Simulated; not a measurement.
I need a convergence test of the k-point mesh of ThGa2, space group P6/mmm. Use the DFT code, driven from Python. Use (first run): PBEsol, PAW, the default cutoff (420 eV here), 2×2×2 k-points, cold smearing of 0.1 eV. The script varies spacing (1/A): 0.9, 0.7, 0.55, 0.45, 0.35.

```xyz
3
Lattice="4.2490 0.0000 0.0000 -2.1245 3.6797 0.0000 0.0000 0.0000 4.2530" Properties=species:S:1:pos:R:3 pbc="T T T"
Th    0.0000    0.0000    0.0000
Ga    0.0000    2.4532    2.1265
Ga    2.1245    1.2266    2.1265
```

`thga2.py`
```python
"""k-point test for ThGa2."""

import csv

import dft as az


def main() -> None:
    lattice = az.Lattice.of(
        (4.249, 0.0, 0.0),
        (-2.1245, 3.67974, 0.0),
        (0.0, 0.0, 4.253),
    )
    sites = [
        ("Th", (0.0, 0.0, 0.0)),
        ("Ga", (1 / 3, 2 / 3, 0.5)),
        ("Ga", (2 / 3, 1 / 3, 0.5)),
    ]
    structure = az.Crystal(lattice=lattice)
    for symbol, position in sites:
        structure = structure.atom(symbol, position)

    setup = (
        structure.calculation()
        .occupations("cold", width=0.1)
        .pseudopotentials("paw")
        .functional("pbesol")
        .stress()
    )

    rows = []
    for value in [0.9, 0.7, 0.55, 0.45, 0.35]:
        rep = setup.kpoints(spacing=value).run(threads=1).report
        rows.append((value, rep["free_energy_ev"] / len(rep["lattice"]["sites"]), rep["n_iterations"], sum(rep["stress_gpa"][i][i] for i in range(3)) / 3, rep["n_kpoints"]))

    with open("kconv.csv", "w", newline="") as handle:
        writer = csv.writer(handle)
        writer.writerow(["spacing (1/A)", "F/atom (eV)", "iterations", "P (GPa)", "k-points"])
        writer.writerows([round(v, 5) if isinstance(v, float) else v for v in row] for row in rows)

    # the last row is the reference
    for row in rows[:-1]:
        shift = 1000 * (row[1] - rows[-1][1])
        print(f"{row[0]}: {shift:+.2f} meV/atom" + ("  (within 1 meV)" if abs(shift) < 1 else ""))


if __name__ == "__main__":
    main()
```

```console
$ python thga2.py
DeckWarning: basis.ecutwfc = 420 eV, auto-derived from the records' recommended cutoffs: set by Th (normal level)
0.9: +143.62 meV/atom
0.7: -3.00 meV/atom
0.55: +33.82 meV/atom
0.45: +7.02 meV/atom
```
(Warnings from the package without file and line.)

File `kconv.csv` afterwards:
```csv
spacing (1/A),F/atom (eV),iterations,P (GPa),k-points
0.9,-6848.02255,7,-2.82925,4
0.7,-6848.16917,7,-2.80763,6
0.55,-6848.13235,6,-2.37819,8
0.45,-6848.15915,6,-1.93221,12
0.35,-6848.16617,7,-2.63988,15
```

What to keep in mind:
- Pressure is positive in compression.
- Spin-orbit coupling, which matters for elements this heavy, is left out.
- The starting cell is as deposited in a crystallographic database; the results hold for this polymorph, which needn't be the stable one.
- Shifts are counted from the finest mesh, which is itself no proven limit.
- The whole script took 6.5 s on 1 thread of Arm Neoverse V1, on a shared host, peak memory 0.4 GiB.
